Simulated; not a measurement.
**CH4GeO2S: one molecule under many settings**

How do the results and run time of CH4GeO2S respond when the settings are drawn wide?

Method: the settings change from run to run; program: unnamed code, Gaussian basis.

## 1. The relaxed structure

The geometry comes from an earlier relaxation with PBE0-D4 in a triple-zeta def2 set; it is a stationary point, not always the lowest conformer.

9 atoms, charge 0, spin multiplicity 1.

Atoms are counted from 1 here; the program's logs count them from 0.

Bond lengths: O1–Ge2 1.760 Å, O1–H6 0.961 Å, Ge2–S3 2.197 Å, Ge2–C4 1.885 Å, Ge2–O5 1.801 Å, S3–H7 1.343 Å, C4–O5 1.457 Å, C4–H8 1.090 Å, C4–H9 1.090 Å. Angles: Ge2–O1–H6 111.8°, O1–Ge2–S3 109.0°, O1–Ge2–C4 122.4°, O1–Ge2–O5 110.5°, S3–Ge2–C4 128.5°, S3–Ge2–O5 119.0°, C4–Ge2–O5 46.5°, Ge2–S3–H7 92.9°, Ge2–C4–O5 63.7°, Ge2–C4–H8 121.0°, Ge2–C4–H9 119.6°, O5–C4–H8 114.7°, O5–C4–H9 114.5°, H8–C4–H9 113.4°, Ge2–O5–C4 69.8°.

Coordinates:

```xyz
9

O    -0.9455    1.0442    1.5532
Ge   -0.0105    0.0975    0.4014
S     1.9114   -0.4452    1.3168
C    -0.6149   -0.2482   -1.3499
O    -1.0284   -1.1983   -0.3256
H    -0.3801    1.5620    2.1329
H     2.5270   -0.5500    0.1274
H     0.0563   -0.6556   -2.1060
H    -1.4267    0.3473   -1.7673
```

## 2. B97/pcseg-2

This run has charge -1, multiplicity 2.

File in.yaml:

```yaml
crystal:
  periodic: [false, false, false]
  atoms:
    - {symbol: O, position_ang: [-0.945524, 1.044228, 1.553201]}
    - {symbol: Ge, position_ang: [-0.010540, 0.097502, 0.401397]}
    - {symbol: S, position_ang: [1.911441, -0.445158, 1.316826]}
    - {symbol: C, position_ang: [-0.614899, -0.248179, -1.349872]}
    - {symbol: O, position_ang: [-1.028393, -1.198259, -0.325627]}
    - {symbol: H, position_ang: [-0.380081, 1.562018, 2.132890]}
    - {symbol: H, position_ang: [2.527025, -0.550025, 0.127370]}
    - {symbol: H, position_ang: [0.056264, -0.655612, -2.105971]}
    - {symbol: H, position_ang: [-1.426694, 0.347284, -1.767313]}
basis:
  gaussian: {orbitals: pcseg-2}
total_charge: -1
magnetization: {spin_polarized: true, initial_magnetization: 1}
hamiltonian: {xc: {name: B97}}
output: {forces: true}
```

Run with:

```
$ dft run in.yaml --threads 4 --pin off --events-out ev --progress --plain --max-ram 10444MiB
```

What it wrote, cut to the lines that bear on the results:

```text
Functional definition: B97
  name "B97"
  cite "Becke, J. Chem. Phys. 107, 8554 (1997) doi:10.1063/1.475007"
[...]
      + integral(e_c_pw_opposite_spin*poly(b97_u_opposite, cos0, cos1, cos2))
1323 factors; their error is unknown
[...]
mean field -72547.40793082 eV, -2666.0680670583 hartree, gradient 3.0e-5 eV, S^2 0.753121; 3 other end points of the search recorded, 0 dependent functions left out
[...]
reference -72547.40797938 eV, -2666.0680688429 hartree; 38, 37 occupied and 185, 186 virtual orbitals, 1323 factors
Total energy: -72547.40797938 eV, -2666.0680688429 hartree
Atom 0 at    -0.945524     1.044228     1.553201 Å, force    -1.999210     0.698825     1.614949 eV/Å
Atom 1 at    -0.010540     0.097502     0.401397 Å, force     0.768468     1.953813    -0.729059 eV/Å
Atom 2 at     1.911441    -0.445158     1.316826 Å, force     2.636670    -1.310013     1.400369 eV/Å
Atom 3 at    -0.614899    -0.248179    -1.349872 Å, force    -0.734129    -0.426932    -1.715956 eV/Å
Atom 4 at    -1.028393    -1.198259    -0.325627 Å, force    -0.652086    -0.861393    -0.196088 eV/Å
Atom 5 at    -0.380081     1.562018     2.132890 Å, force     0.190434     0.142516     0.004829 eV/Å
Atom 6 at     2.527025    -0.550025     0.127370 Å, force     0.022014     0.010378     0.016005 eV/Å
Atom 7 at     0.056264    -0.655612    -2.105971 Å, force    -0.022255    -0.152735    -0.209713 eV/Å
Atom 8 at    -1.426694     0.347284    -1.767313 Å, force    -0.209906    -0.054458    -0.185335 eV/Å
Dipole moment:     0.238861     0.216833    -0.090049 e Å
```

Run time: 21 s. Hardware: 4 threads of Arm Neoverse V1, shared host; peak memory 0.98 GiB.

Largest force 3.260 eV/Å, ⟨S²⟩ 0.753.

## 3. BCCD(T)/def2-mTZVP

This run has correlated electrons set to all.

in.yaml: that of step 2 with these lines changed.

```diff
@@ -13,6 +13,4 @@
 basis:
-  gaussian: {orbitals: pcseg-2}
-total_charge: -1
-magnetization: {spin_polarized: true, initial_magnetization: 1}
-hamiltonian: {xc: {name: B97}}
-output: {forces: true}
+  gaussian: {orbitals: def2-mTZVP}
+hamiltonian: {xc: {name: HF}}
+correlation: {method: bccd_t, electrons: all}
```

Launched as before.

What it wrote, cut to the lines that bear on the results:

```text
Functional definition: HF
  name "HF"
  cite "Fock, Z. Phys. 61, 126 (1930) doi:10.1007/BF01340294"
  parent pbe
[...]
1274 factors; integrals over basis functions are off by at most 1.0e-3 eV
[...]
mean field -72460.62587066 eV, -2662.8788851705 hartree, gradient 5.0e-6 eV, S^2 0.000000; 0 other end points of the search recorded, 0 dependent functions left out
reference -72460.62587066 eV, -2662.8788851705 hartree; 37, 37 occupied and 100, 100 virtual orbitals, 1274 factors
second order -30.06163131 eV of doubles, -0.00000000 eV of singles
cycle   1  -28.96189415 eV  change     1.1e0 eV  update   1.4e-1
[...]
cycle  10  -30.02935205 eV  change   -9.2e-5 eV  update   1.6e-5
perturbative correction -1.14011333 eV, -0.0418983919 hartree
Total energy: -72491.79533604 eV, -2664.0243418958 hartree
```

Wall time 2.2 min (4 threads of Arm Neoverse V1, shared host); peak memory 2.4 GiB.

## 4. B3LYP/ANO-RCC-VTZP

Options: charge -1, multiplicity 2, atoms shaken by 0.08 Å.

File in.yaml:

```yaml
crystal:
  periodic: [false, false, false]
  atoms:
    - {symbol: O, position_ang: [-0.897553, 1.132324, 1.530007]}
    - {symbol: Ge, position_ang: [0.100266, 0.093036, 0.438775]}
    - {symbol: S, position_ang: [1.790764, -0.438189, 1.370992]}
    - {symbol: C, position_ang: [-0.539676, -0.203059, -1.466985]}
    - {symbol: O, position_ang: [-1.009248, -1.214066, -0.215082]}
    - {symbol: H, position_ang: [-0.198871, 1.515478, 2.182128]}
    - {symbol: H, position_ang: [2.568872, -0.491771, 0.101486]}
    - {symbol: H, position_ang: [0.077354, -0.857443, -2.067465]}
    - {symbol: H, position_ang: [-1.372663, 0.195527, -1.753047]}
basis:
  gaussian: {orbitals: ANO-RCC-VTZP}
total_charge: -1
magnetization: {spin_polarized: true, initial_magnetization: 1}
hamiltonian: {xc: {name: B3LYP}}
```

The command is unchanged.

What it wrote, cut to the lines that bear on the results:

```text
Functional definition: B3LYP
  name "B3LYP"
  cite "Stephens, Devlin, Chabalowski & Frisch, J. Phys. Chem. 98, 11623 (1994) doi:10.1021/j100096a001"
  cite "Becke, Phys. Rev. A 38, 3098 (1988) doi:10.1103/PhysRevA.38.3098"
  cite "Lee, Yang & Parr, Phys. Rev. B 37, 785 (1988) doi:10.1103/PhysRevB.37.785"
  cite "Vosko, Wilk & Nusair, Can. J. Phys. 58, 1200 (1980) doi:10.1139/p80-159"
[...]
1741 factors; their error is unknown
[...]
mean field -73180.01839131 eV, -2689.3160726826 hartree, gradient 2.0e-5 eV, S^2 0.751526; 4 other end points of the search recorded, 0 dependent functions left out
reference -73180.01864978 eV, -2689.3160821812 hartree; 38, 37 occupied and 185, 186 virtual orbitals, 1741 factors
Total energy: -73180.01864978 eV, -2689.3160821812 hartree
Relativity: scalar
```

Wall time 27 s (4 threads of Arm Neoverse V1, shared host); peak memory 1.2 GiB.

⟨S²⟩ 0.752.

## 5. rPW86-PBE/def2-TZVPP

This run has charge +1, multiplicity 2, atoms shaken by 0.08 Å, density fitting with def2-universal-jkfit, D4 dispersion, relativity set to scalar.

File in.yaml:

```yaml
crystal:
  periodic: [false, false, false]
  atoms:
    - {symbol: O, position_ang: [-0.838932, 1.179564, 1.666880]}
    - {symbol: Ge, position_ang: [-0.162774, 0.081111, 0.213842]}
    - {symbol: S, position_ang: [1.811010, -0.467914, 1.332044]}
    - {symbol: C, position_ang: [-0.524083, -0.270315, -1.472341]}
    - {symbol: O, position_ang: [-0.972135, -1.231321, -0.273191]}
    - {symbol: H, position_ang: [-0.297491, 1.533868, 2.007241]}
    - {symbol: H, position_ang: [2.629987, -0.573876, -0.001306]}
    - {symbol: H, position_ang: [0.125631, -0.734753, -2.118484]}
    - {symbol: H, position_ang: [-1.468153, 0.190362, -1.845893]}
basis:
  gaussian: {orbitals: def2-TZVPP, fitting: {mean_field: def2-universal-jkfit}}
total_charge: 1
magnetization: {spin_polarized: true, initial_magnetization: 1}
hamiltonian: {xc: {name: rPW86-PBE}, dispersion: d4, pseudopotentials: {relativity: scalar}}
output: {forces: true}
```

The command is unchanged.

What it wrote, cut to the lines that bear on the results:

```text
Functional definition: rPW86-PBE
  name "rPW86-PBE"
  cite "Murray, Lee & Langreth, J. Chem. Theory Comput. 5, 2754 (2009) doi:10.1021/ct900365q"
  cite "Perdew, Burke & Ernzerhof, Phys. Rev. Lett. 77, 3865 (1996) doi:10.1103/PhysRevLett.77.3865"
  parent pbe
[...]
695 factors; integrals over basis functions are off by at most 1.3e0 eV
[...]
mean field -73077.05302116 eV, -2685.5321651220 hartree, gradient 4.2e-5 eV, S^2 0.753776; 6 other end points of the search recorded, 0 dependent functions left out
[...]
reference -73077.05312218 eV, -2685.5321688344 hartree; 37, 36 occupied and 202, 203 virtual orbitals, 695 factors
Total energy: -73077.27521182 eV, -2685.5403304783 hartree
Relativity: scalar
Atom 0 at    -0.838932     1.179564     1.666880 Å, force   -21.027204   -15.670957   -15.533197 eV/Å
Atom 1 at    -0.162774     0.081111     0.213842 Å, force     3.759512     7.117416     8.291096 eV/Å
Atom 2 at     1.811010    -0.467914     1.332044 Å, force     1.416625    -0.202352    -2.817931 eV/Å
Atom 3 at    -0.524083    -0.270315    -1.472341 Å, force    -3.904521    -0.181736    -1.399193 eV/Å
Atom 4 at    -0.972135    -1.231321    -0.273191 Å, force    -2.743725    -4.457114    -2.731219 eV/Å
Atom 5 at    -0.297491     1.533868     2.007241 Å, force    21.556847    14.307494    13.351668 eV/Å
Atom 6 at     2.629987    -0.573876    -0.001306 Å, force    -1.419323     0.159742     2.544123 eV/Å
Atom 7 at     0.125631    -0.734753    -2.118484 Å, force     1.439720    -0.952341    -1.587731 eV/Å
Atom 8 at    -1.468153     0.190362    -1.845893 Å, force     0.922069    -0.120153    -0.117615 eV/Å
Dipole moment:     0.816734     0.127750    -0.472902 e Å
```

Wall time 17 s (4 threads of Arm Neoverse V1, shared host); peak memory 0.6 GiB.

Largest force 30.480 eV/Å, ⟨S²⟩ 0.754.

## 6. BCCD(T)/6-31G

Options: coordinates scaled by 0.92, relativity set to scalar, 1 DIIS vectors.

File in.yaml:

```yaml
crystal:
  periodic: [false, false, false]
  atoms:
    - {symbol: O, position_ang: [-0.869882, 0.960689, 1.428945]}
    - {symbol: Ge, position_ang: [-0.009697, 0.089702, 0.369285]}
    - {symbol: S, position_ang: [1.758526, -0.409545, 1.211480]}
    - {symbol: C, position_ang: [-0.565707, -0.228324, -1.241882]}
    - {symbol: O, position_ang: [-0.946122, -1.102398, -0.299577]}
    - {symbol: H, position_ang: [-0.349675, 1.437057, 1.962259]}
    - {symbol: H, position_ang: [2.324863, -0.506023, 0.117180]}
    - {symbol: H, position_ang: [0.051763, -0.603163, -1.937493]}
    - {symbol: H, position_ang: [-1.312558, 0.319501, -1.625928]}
basis:
  gaussian: {orbitals: 6-31G}
hamiltonian: {xc: {name: HF}, pseudopotentials: {relativity: scalar}}
correlation: {method: bccd_t, diis_vectors: 1}
```

The command is unchanged.

What it wrote, cut to the lines that bear on the results:

```text
Functional definition: HF
  name "HF"
  cite "Fock, Z. Phys. 61, 126 (1930) doi:10.1007/BF01340294"
  parent pbe
[...]
807 factors; integrals over basis functions are off by at most 3.0e-4 eV
[...]
mean field -72944.61812848 eV, -2680.6652725836 hartree, gradient 1.3e-6 eV, S^2 0.000000; 0 other end points of the search recorded, 0 dependent functions left out
17 core orbitals not correlated: weight in the atoms' cores, before any rotation towards them, 1.000 or more for the frozen orbitals, at most 0.000 for the correlated occupied ones
reference -72944.61812848 eV, -2680.6652725836 hartree; 20, 20 occupied and 40, 40 virtual orbitals, 807 factors
second order -15.95545731 eV of doubles, -0.00000000 eV of singles
cycle   1  -15.63332009 eV  change    3.2e-1 eV  update   1.0e-1
[...]
cycle  12  -16.18755510 eV  change   -1.2e-6 eV  update   2.9e-5
perturbative correction -0.36641024 eV, -0.0134653278 hartree
Total energy: -72961.17209381 eV, -2681.2736195889 hartree
Relativity: scalar
```

It took 2.4 s on 4 threads of Arm Neoverse V1, shared host; peak memory 0.25 GiB.

(Continued in part 2 of 2.)
